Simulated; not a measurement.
# Molecular dynamics of Na7Si2O8

Input:

```yaml
crystal:
  lattice:
    - [5.651428, 0.0, 0.0]
    - [2.16191, 5.232035, 0.0]
    - [1.35049, 2.335563, 8.108082]
  atoms:
    - { symbol: Na, position: [0.7678375, 0.0188026, 0.9369882] }
    - { symbol: Na, position: [0.2641804, 0.5465269, 0.8916365] }
    - { symbol: Na, position: [0.2573403, 0.7356905, 0.4824545] }
    - { symbol: Na, position: [0.7426597, 0.2643095, 0.5175455] }
    - { symbol: Na, position: [0.7358196, 0.4534731, 0.1083635] }
    - { symbol: Na, position: [0.2321625, 0.9811974, 0.0630118] }
    - { symbol: Na, position: [0.765179, 0.9009787, 0.3298308] }
    - { symbol: Si, position: [0.7756557, 0.6573028, 0.7477332] }
    - { symbol: Si, position: [0.2243443, 0.3426972, 0.2522668] }
    - { symbol: O, position: [0.0410044, 0.6501675, 0.1471488] }
    - { symbol: O, position: [0.4651086, 0.2085259, 0.1259987] }
    - { symbol: O, position: [0.5348914, 0.7914741, 0.8740013] }
    - { symbol: O, position: [0.0416177, 0.151945, 0.3059706] }
    - { symbol: O, position: [0.9583823, 0.848055, 0.6940294] }
    - { symbol: O, position: [0.3523615, 0.3476591, 0.41371] }
    - { symbol: O, position: [0.9589956, 0.3498325, 0.8528512] }
    - { symbol: O, position: [0.6476385, 0.6523409, 0.58629] }
basis:
  ecutwfc: 500.0
kpoints:
  mp_grid: { grid: [2, 2, 2] }
hamiltonian:
  xc: r2scan
  dispersion: d3bj
scf:
  occupations: { method: fermi_dirac, width: 0.05 }
  lower_state_search: "off"
md:
  timestep: 1.5
  n_steps: 30
  ensemble: nvt_langevin
  temperature: 900.0
  initial_velocities: maxwell_boltzmann
  seed: 499713
  friction: 0.05
```

Launched with:

```bash
$ dft run input.yaml --threads 2 --pin off --max-ram 5120MiB --backend cpu --events-out ev --progress --plain --runs-dir out
```

It starts from an unrelaxed structure (largest force component 1.59 eV/Å).

Output, in part (step lines):

```
md step     0: t =     0.00 fs  T =   847.1 K  F+E_penalty+E_count = -16264.03222855 eV  E_kin = 1.861344 eV  (14 SCF iters)
md step     1: t =     1.50 fs  T =   840.7 K  F+E_penalty+E_count = -16264.07383408 eV  E_kin = 1.847324 eV  (12 SCF iters)
md step     2: t =     3.00 fs  T =   892.6 K  F+E_penalty+E_count = -16264.05837808 eV  E_kin = 1.961315 eV  (12 SCF iters)
md step     3: t =     4.50 fs  T =   899.6 K  F+E_penalty+E_count = -16263.97950715 eV  E_kin = 1.976853 eV  (12 SCF iters)
md step     4: t =     6.00 fs  T =   813.3 K  F+E_penalty+E_count = -16263.84574659 eV  E_kin = 1.787097 eV  (12 SCF iters)
md step     5: t =     7.50 fs  T =   638.4 K  F+E_penalty+E_count = -16263.69936666 eV  E_kin = 1.402871 eV  (11 SCF iters)
md step     6: t =     9.00 fs  T =   500.9 K  F+E_penalty+E_count = -16263.59573537 eV  E_kin = 1.100578 eV  (11 SCF iters)
md step     7: t =    10.50 fs  T =   603.8 K  F+E_penalty+E_count = -16263.52618443 eV  E_kin = 1.326766 eV  (11 SCF iters)
md step     8: t =    12.00 fs  T =   570.7 K  F+E_penalty+E_count = -16263.45597714 eV  E_kin = 1.253959 eV  (11 SCF iters)
md step     9: t =    13.50 fs  T =   629.6 K  F+E_penalty+E_count = -16263.39463819 eV  E_kin = 1.383575 eV  (11 SCF iters)
md step    10: t =    15.00 fs  T =   628.2 K  F+E_penalty+E_count = -16263.38848157 eV  E_kin = 1.380426 eV  (12 SCF iters)
md step    11: t =    16.50 fs  T =   679.5 K  F+E_penalty+E_count = -16263.41532647 eV  E_kin = 1.493184 eV  (12 SCF iters)
md step    12: t =    18.00 fs  T =   666.3 K  F+E_penalty+E_count = -16263.45062083 eV  E_kin = 1.464099 eV  (11 SCF iters)
md step    13: t =    19.50 fs  T =   749.1 K  F+E_penalty+E_count = -16263.48612565 eV  E_kin = 1.646187 eV  (12 SCF iters)
md step    14: t =    21.00 fs  T =   524.8 K  F+E_penalty+E_count = -16263.51429931 eV  E_kin = 1.153275 eV  (11 SCF iters)
md step    15: t =    22.50 fs  T =   616.4 K  F+E_penalty+E_count = -16263.56499080 eV  E_kin = 1.354460 eV  (11 SCF iters)
md step    16: t =    24.00 fs  T =   604.8 K  F+E_penalty+E_count = -16263.60304140 eV  E_kin = 1.328904 eV  (10 SCF iters)
md step    17: t =    25.50 fs  T =   657.4 K  F+E_penalty+E_count = -16263.59820816 eV  E_kin = 1.444573 eV  (12 SCF iters)
md step    18: t =    27.00 fs  T =   736.5 K  F+E_penalty+E_count = -16263.55590738 eV  E_kin = 1.618346 eV  (11 SCF iters)
md step    19: t =    28.50 fs  T =   832.3 K  F+E_penalty+E_count = -16263.49622451 eV  E_kin = 1.829015 eV  (11 SCF iters)
md step    20: t =    30.00 fs  T =   801.0 K  F+E_penalty+E_count = -16263.43279235 eV  E_kin = 1.760057 eV  (15 SCF iters)
md step    21: t =    31.50 fs  T =   635.4 K  F+E_penalty+E_count = -16263.36563590 eV  E_kin = 1.396277 eV  (13 SCF iters)
md step    22: t =    33.00 fs  T =   659.5 K  F+E_penalty+E_count = -16263.29242700 eV  E_kin = 1.449178 eV  (11 SCF iters)
md step    23: t =    34.50 fs  T =   535.0 K  F+E_penalty+E_count = -16263.21434670 eV  E_kin = 1.175687 eV  (13 SCF iters)
md step    24: t =    36.00 fs  T =   546.7 K  F+E_penalty+E_count = -16263.15358691 eV  E_kin = 1.201350 eV  (11 SCF iters)
md step    25: t =    37.50 fs  T =   497.3 K  F+E_penalty+E_count = -16263.10766926 eV  E_kin = 1.092857 eV  (13 SCF iters)
md step    26: t =    39.00 fs  T =   432.3 K  F+E_penalty+E_count = -16263.08663197 eV  E_kin = 0.949888 eV  (10 SCF iters)
md step    27: t =    40.50 fs  T =   450.7 K  F+E_penalty+E_count = -16263.10128853 eV  E_kin = 0.990382 eV  (12 SCF iters)
md step    28: t =    42.00 fs  T =   485.0 K  F+E_penalty+E_count = -16263.11978865 eV  E_kin = 1.065714 eV  (14 SCF iters)
md step    29: t =    43.50 fs  T =   539.9 K  F+E_penalty+E_count = -16263.14051553 eV  E_kin = 1.186461 eV  (13 SCF iters)
md step    30: t =    45.00 fs  T =   710.9 K  F+E_penalty+E_count = -16263.15920080 eV  E_kin = 1.562097 eV  (15 SCF iters)
```

All steps were run. The mean temperature of the second half is 32 % below the set value. A run of 0.045 ps of so small a system gives no equilibrium averages. Limits of this set-up: coarse k mesh, odd electron count without spin.

Mean squared displacements from the first frame to the last, about the centre of mass: Na 0.07 Å², Si 0.03 Å², O 0.05 Å².

Last frame:

```xyz
17
Lattice="5.6514 0.0000 0.0000 2.1619 5.2320 0.0000 1.3505 2.3356 8.1081" Properties=species:S:1:pos:R:3
Na 5.792 2.180 7.396
Na 3.848 4.837 7.338
Na 3.701 5.317 4.141
Na 5.286 2.458 4.230
Na 5.129 2.844 0.924
Na 3.595 5.132 0.498
Na 6.854 5.588 2.515
Si 6.888 5.186 6.120
Si 2.160 2.303 2.026
O 1.786 3.703 1.320
O 3.089 1.436 1.038
O 5.987 6.083 7.222
O 0.878 1.412 2.443
O 8.315 6.042 5.807
O 3.348 2.625 3.124
O 7.320 3.881 7.028
O 6.270 4.685 4.662
```

Run time: 10 min on 2 threads of Arm Neoverse V2, on a shared host, peak memory 1.2 GiB.
